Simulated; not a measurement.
# C2H12AlNOSi: single points with varied inputs

How do the results and run time of C2H12AlNOSi respond when the settings are drawn wide?

Program: an electronic-structure code, Gaussian basis. Level of theory: the settings change from run to run. These are calculated values, not measurements.

1 further run of the same task is left out (it didn't finish). Runs told in other sessions of the task aren't counted.

## Step 1: The relaxed structure

The geometry comes from an earlier relaxation with PBE0-D4 in a triple-zeta def2 set; it is a stationary point, not always the lowest conformer.

SMILES `[CH3][Al-]([CH3])([OH])[NH2+][SiH3]`, 18 atoms, charge 0, spin multiplicity 1.

Atoms are counted from 1 here; the program's logs count them from 0.

Bond lengths: C1–Al2 1.973 Å, C1–H7 1.095 Å, C1–H8 1.097 Å, C1–H9 1.096 Å, Al2–C3 1.971 Å, Al2–O4 1.745 Å, Al2–N5 2.068 Å, C3–H10 1.096 Å, C3–H11 1.097 Å, C3–H12 1.096 Å, O4–H13 0.954 Å, N5–Si6 1.778 Å, N5–H14 1.016 Å, N5–H15 1.020 Å, Si6–H16 1.479 Å, Si6–H17 1.486 Å, Si6–H18 1.477 Å. Angles: Al2–C1–H7 114.1°, Al2–C1–H8 109.3°, Al2–C1–H9 113.1°, H7–C1–H8 106.3°, H7–C1–H9 107.6°, H8–C1–H9 105.9°, C1–Al2–C3 117.4°, C1–Al2–O4 117.2°, C1–Al2–N5 107.0°, C3–Al2–O4 117.5°, C3–Al2–N5 102.4°, O4–Al2–N5 88.5°, Al2–C3–H10 112.8°, Al2–C3–H11 112.5°, Al2–C3–H12 111.2°, H10–C3–H11 107.5°, H10–C3–H12 106.3°, H11–C3–H12 106.1° and more.

## Step 2: PBE/def2-TZVPP

Set apart from the defaults: multiplicity 3.

Input file in.yaml:

```yaml
crystal:
  periodic: [false, false, false]
  atoms:
    - {symbol: C, position_ang: [-1.564796, -0.312367, -1.122810]}
    - {symbol: Al, position_ang: [-0.664671, 0.264377, 0.535622]}
    - {symbol: C, position_ang: [-0.722502, -0.965455, 2.074762]}
    - {symbol: O, position_ang: [-0.631224, 1.976365, 0.871795]}
    - {symbol: N, position_ang: [1.358630, 0.363049, 0.120574]}
    - {symbol: Si, position_ang: [1.868883, 0.064753, -1.556636]}
    - {symbol: H, position_ang: [-1.403744, 0.356201, -1.974675]}
    - {symbol: H, position_ang: [-2.648363, -0.342034, -0.955617]}
    - {symbol: H, position_ang: [-1.281382, -1.323589, -1.435848]}
    - {symbol: H, position_ang: [-0.092416, -0.632596, 2.907342]}
    - {symbol: H, position_ang: [-0.409650, -1.982528, 1.810077]}
    - {symbol: H, position_ang: [-1.739099, -1.054393, 2.474073]}
    - {symbol: H, position_ang: [-1.404682, 2.515474, 1.015290]}
    - {symbol: H, position_ang: [1.845399, -0.217754, 0.796631]}
    - {symbol: H, position_ang: [1.477587, 1.335249, 0.407097]}
    - {symbol: H, position_ang: [1.515119, -1.334260, -1.878494]}
    - {symbol: H, position_ang: [3.337808, 0.250698, -1.679530]}
    - {symbol: H, position_ang: [1.159111, 1.038800, -2.409653]}
basis:
  gaussian: {orbitals: def2-TZVPP}
magnetization: {spin_polarized: true, initial_magnetization: 2}
hamiltonian: {xc: {name: PBE}}
output: {forces: true}
```

Launch:

```
dft run in.yaml --threads 4 --pin off --events-out ev --progress --plain --max-ram 11315MiB
```

Log, shortened:

```text
Functional definition: PBE
  name "PBE"
  cite "Perdew, Burke & Ernzerhof, Phys. Rev. Lett. 77, 3865 (1996) doi:10.1103/PhysRevLett.77.3865"
  parent pbe
[...]
1931 factors; their error is unknown
[...]
mean field -20267.06592007 eV, -744.8009350519 hartree, gradient 3.8e-5 eV, S^2 2.003660; 6 other end points of the search recorded, 0 dependent functions left out
[...]
reference -20267.06598339 eV, -744.8009373789 hartree; 34, 32 occupied and 342, 344 virtual orbitals, 1931 factors
Total energy: -20267.06598339 eV, -744.8009373789 hartree
Atom 0 at    -1.564796    -0.312367    -1.122810 Å, force    -1.246825    -0.735551    -1.213965 eV/Å
Atom 1 at    -0.664671     0.264377     0.535622 Å, force     1.280900     0.843794    -0.332599 eV/Å
Atom 2 at    -0.722502    -0.965455     2.074762 Å, force    -0.459636    -1.301152     1.435242 eV/Å
Atom 3 at    -0.631224     1.976365     0.871795 Å, force     0.763388    -0.305138    -0.077740 eV/Å
Atom 4 at     1.358630     0.363049     0.120574 Å, force    -1.536118    -0.067980     0.311740 eV/Å
Atom 5 at     1.868883     0.064753    -1.556636 Å, force     0.819942    -0.232294    -1.132886 eV/Å
Atom 6 at    -1.403744     0.356201    -1.974675 Å, force     0.406665     0.434107     0.214421 eV/Å
Atom 7 at    -2.648363    -0.342034    -0.955617 Å, force    -0.219372     0.137938     0.418955 eV/Å
Atom 8 at    -1.281382    -1.323589    -1.435848 Å, force     0.422539    -0.263208     0.283410 eV/Å
Atom 9 at    -0.092416    -0.632596     2.907342 Å, force     0.316875     0.514710    -0.217177 eV/Å
Atom 10 at    -0.409650    -1.982528     1.810077 Å, force     0.265584    -0.095483    -0.571080 eV/Å
Atom 11 at    -1.739099    -1.054393     2.474073 Å, force    -0.445941     0.301084    -0.201647 eV/Å
Atom 12 at    -1.404682     2.515474     1.015290 Å, force    -1.137521     0.662186     0.247783 eV/Å
Atom 13 at     1.845399    -0.217754     0.796631 Å, force     0.656655    -0.617575     0.570894 eV/Å
Atom 14 at     1.477587     1.335249     0.407097 Å, force     0.347735     0.700814     0.125802 eV/Å
Atom 15 at     1.515119    -1.334260    -1.878494 Å, force    -0.147418    -0.224526     0.054492 eV/Å
Atom 16 at     3.337808     0.250698    -1.679530 Å, force     0.141760     0.043030     0.089075 eV/Å
Atom 17 at     1.159111     1.038800    -2.409653 Å, force    -0.229211     0.205244    -0.004721 eV/Å
Dipole moment:    -0.358942    -0.139045     0.220751 e Å
```

Wall time 25 s (4 threads of Intel Xeon Platinum 8375C at 2.90GHz, shared host); peak memory 1.2 GiB.

Largest force 1.991 eV/Å, dipole 2.13 D, ⟨S²⟩ 2.004.

## Step 3: B2PLYP/def2-TZVP

Options: a grid of angular degree 11, the search for lower states set to light.

Edit in.yaml of step 2 so:

```diff
@@ -22,5 +22,4 @@
 basis:
-  gaussian: {orbitals: def2-TZVPP}
-magnetization: {spin_polarized: true, initial_magnetization: 2}
-hamiltonian: {xc: {name: PBE}}
-output: {forces: true}
+  gaussian: {orbitals: def2-TZVP, final_grid: {core_spheres: 5, valence_spheres: 4, degree: 11}}
+hamiltonian: {xc: {name: B2PLYP}}
+scf: {lower_state_search: light}
```

Launched as before.

Log, shortened:

```text
Functional definition: B2PLYP
  name "B2PLYP"
  cite "Grimme, J. Chem. Phys. 124, 034108 (2006) doi:10.1063/1.2148954"
  cite "Becke, Phys. Rev. A 38, 3098 (1988) doi:10.1103/PhysRevA.38.3098"
  cite "Lee, Yang & Parr, Phys. Rev. B 37, 785 (1988) doi:10.1103/PhysRevB.37.785"
[...]
1826 factors; integrals over basis functions are off by at most 1.3e-3 eV
[...]
mean field -20267.06531379 eV, -744.8009127715 hartree, gradient 4.1e-6 eV, S^2 0.000000; 0 other end points of the search recorded, 0 dependent functions left out
14 core orbitals not correlated: weight in the atoms' cores, before any rotation towards them, 1.000 or more for the frozen orbitals, at most 0.000 for the correlated occupied ones
reference -20267.06549270 eV, -744.8009193465 hartree; 19, 19 occupied and 237, 237 virtual orbitals, 1826 factors
second order -33.31062025 eV of doubles, -0.00000000 eV of singles
Total energy: -20276.05936017 eV, -745.1314378797 hartree
```

Run time: 4.9 s. Hardware: 4 threads of Intel Xeon Platinum 8375C at 2.90GHz, shared host; peak memory 0.84 GiB.

## Step 4: BLYP/aug-cc-pVTZ

Options: density fitting with def2-universal-jkfit, finite nuclei, a point charge of 0.50 e beside it.

Edit in.yaml of step 3 so:

```diff
@@ -22,4 +22,4 @@
 basis:
-  gaussian: {orbitals: def2-TZVP, final_grid: {core_spheres: 5, valence_spheres: 4, degree: 11}}
-hamiltonian: {xc: {name: B2PLYP}}
-scf: {lower_state_search: light}
+  gaussian: {orbitals: aug-cc-pVTZ, fitting: {mean_field: def2-universal-jkfit}, nuclear_model: gaussian, point_charges: [{charge: 0.50, position_ang: [6.214, -0.802, -0.375]}]}
+hamiltonian: {xc: {name: BLYP}}
+output: {forces: true}
```

Same command.

Log, shortened:

```text
Functional definition: BLYP
  name "BLYP"
  cite "Becke, Phys. Rev. A 38, 3098 (1988) doi:10.1103/PhysRevA.38.3098"
  cite "Lee, Yang & Parr, Phys. Rev. B 37, 785 (1988) doi:10.1103/PhysRevB.37.785"
[...]
776 factors; integrals over basis functions are off by at most 1.1e0 eV
[...]
mean field -20284.79067941 eV, -745.4523079432 hartree, gradient 3.9e-5 eV, S^2 0.000000; 0 other end points of the search recorded, 0 dependent functions left out
[...]
reference -20284.79125392 eV, -745.4523290562 hartree; 33, 33 occupied and 527, 527 virtual orbitals, 776 factors
Total energy: -20284.79125392 eV, -745.4523290562 hartree
Atom 0 at    -1.564796    -0.312367    -1.122810 Å, force    -0.005130    -0.024227    -0.102650 eV/Å
Atom 1 at    -0.664671     0.264377     0.535622 Å, force    -0.425498    -0.406473     0.047507 eV/Å
[...]
Atom 8 at    -1.281382    -1.323589    -1.435848 Å, force     0.001837    -0.136796    -0.062142 eV/Å
Atom 9 at    -0.092416    -0.632596     2.907342 Å, force     0.076487     0.025812     0.140862 eV/Å
Atom 10 at    -0.409650    -1.982528     1.810077 Å, force     0.031572    -0.157203    -0.008226 eV/Å
Atom 11 at    -1.739099    -1.054393     2.474073 Å, force    -0.118730    -0.015991     0.055530 eV/Å
Atom 12 at    -1.404682     2.515474     1.015290 Å, force    -0.432732     0.381834     0.094960 eV/Å
Atom 13 at     1.845399    -0.217754     0.796631 Å, force     0.092502    -0.152312     0.255207 eV/Å
Atom 14 at     1.477587     1.335249     0.407097 Å, force     0.027970     0.305299     0.131541 eV/Å
Atom 15 at     1.515119    -1.334260    -1.878494 Å, force     0.072784    -0.084141    -0.030809 eV/Å
Atom 16 at     3.337808     0.250698    -1.679530 Å, force     0.271735    -0.004301    -0.013507 eV/Å
Atom 17 at     1.159111     1.038800    -2.409653 Å, force     0.064370     0.044679    -0.066064 eV/Å
Dipole moment:     0.388122     0.042646    -0.172245 e Å
```

It took 10 s on 4 threads of Intel Xeon Platinum 8375C at 2.90GHz, shared host; peak memory 1.6 GiB.

Largest force 0.590 eV/Å, dipole 2.05 D.

## Step 5: HF/STO-3G

This run has charge +1, multiplicity 2, restricted open-shell orbitals, high accuracy, the search for lower states set to full.

Edit in.yaml of step 4 so:

```diff
@@ -22,4 +22,7 @@
 basis:
-  gaussian: {orbitals: aug-cc-pVTZ, fitting: {mean_field: def2-universal-jkfit}, nuclear_model: gaussian, point_charges: [{charge: 0.50, position_ang: [6.214, -0.802, -0.375]}]}
-hamiltonian: {xc: {name: BLYP}}
-output: {forces: true}
+  gaussian: {orbitals: STO-3G}
+total_charge: 1
+magnetization: {spin_polarized: false, initial_magnetization: 1}
+hamiltonian: {xc: {name: HF}}
+accuracy: high
+scf: {lower_state_search: full}
```

Same command.

Log, shortened:

```text
Functional definition: HF
  name "HF"
  cite "Fock, Z. Phys. 61, 126 (1930) doi:10.1007/BF01340294"
  parent pbe
[...]
1145 factors; integrals over basis functions are off by at most 5.3e-9 eV
[...]
mean field -19972.09174440 eV, -733.9608340366 hartree, gradient 2.8e-8 eV, S^2 0.750000; 7 other end points of the search recorded, 0 dependent functions left out
reference -19972.09174440 eV, -733.9608340366 hartree; 33, 32 occupied and 17, 18 virtual orbitals, 1145 factors
Total energy: -19972.09174440 eV, -733.9608340366 hartree
```

Run time: 1.4 s. Hardware: 4 threads of Intel Xeon Platinum 8375C at 2.90GHz, shared host.

## Step 6: PBE-QIDH/def2-TZVP

Options: the search for lower states set to full.

Edit in.yaml of step 5 so:

```diff
@@ -22,7 +22,5 @@
 basis:
-  gaussian: {orbitals: STO-3G}
-total_charge: 1
-magnetization: {spin_polarized: false, initial_magnetization: 1}
-hamiltonian: {xc: {name: HF}}
-accuracy: high
+  gaussian: {orbitals: def2-TZVP}
+hamiltonian: {xc: {name: PBE-QIDH}}
 scf: {lower_state_search: full}
+output: {forces: true}
```

Same command.

Log, shortened:

```text
Functional definition: PBE-QIDH
  name "PBE-QIDH"
  cite "Brémond, Sancho-García, Pérez-Jiménez & Adamo, J. Chem. Phys. 141, 031101 (2014) doi:10.1063/1.4890314"
  cite "Perdew, Burke & Ernzerhof, Phys. Rev. Lett. 77, 3865 (1996) doi:10.1103/PhysRevLett.77.3865"
[...]
1826 factors; integrals over basis functions are off by at most 1.3e-3 eV
[...]
mean field -20258.33540945 eV, -744.4800947043 hartree, gradient 3.0e-6 eV, S^2 0.000000; 0 other end points of the search recorded, 0 dependent functions left out
14 core orbitals not correlated: weight in the atoms' cores, before any rotation towards them, 1.000 or more for the frozen orbitals, at most 0.000 for the correlated occupied ones
reference -20258.33542678 eV, -744.4800953412 hartree; 19, 19 occupied and 237, 237 virtual orbitals, 1826 factors
second order -30.94429127 eV of doubles, -0.00000000 eV of singles
[...]
Atom 8 at    -1.281382    -1.323589    -1.435848 Å, force    -0.037277     0.124169     0.036723 eV/Å
Atom 9 at    -0.092416    -0.632596     2.907342 Å, force    -0.076112    -0.041231    -0.104189 eV/Å
Atom 10 at    -0.409650    -1.982528     1.810077 Å, force    -0.037582     0.124637     0.035016 eV/Å
Atom 11 at    -1.739099    -1.054393     2.474073 Å, force     0.123184     0.006609    -0.043399 eV/Å
Atom 12 at    -1.404682     2.515474     1.015290 Å, force     0.148124    -0.114837    -0.027898 eV/Å
Atom 13 at     1.845399    -0.217754     0.796631 Å, force    -0.068409     0.087748    -0.098692 eV/Å
Atom 14 at     1.477587     1.335249     0.407097 Å, force    -0.008111    -0.146108    -0.040463 eV/Å
Atom 15 at     1.515119    -1.334260    -1.878494 Å, force     0.037396     0.142270     0.037738 eV/Å
Atom 16 at     3.337808     0.250698    -1.679530 Å, force    -0.152786    -0.018611     0.016374 eV/Å
Atom 17 at     1.159111     1.038800    -2.409653 Å, force     0.073376    -0.097333     0.091491 eV/Å
Dipole moment:     0.630653     0.034969    -0.178057 e Å
```

Run time: 17 s. Hardware: 4 threads of Intel Xeon Platinum 8375C at 2.90GHz, shared host; peak memory 0.99 GiB.

Largest force 0.189 eV/Å, dipole 3.15 D.

(Part 1 of 2 ends here.)
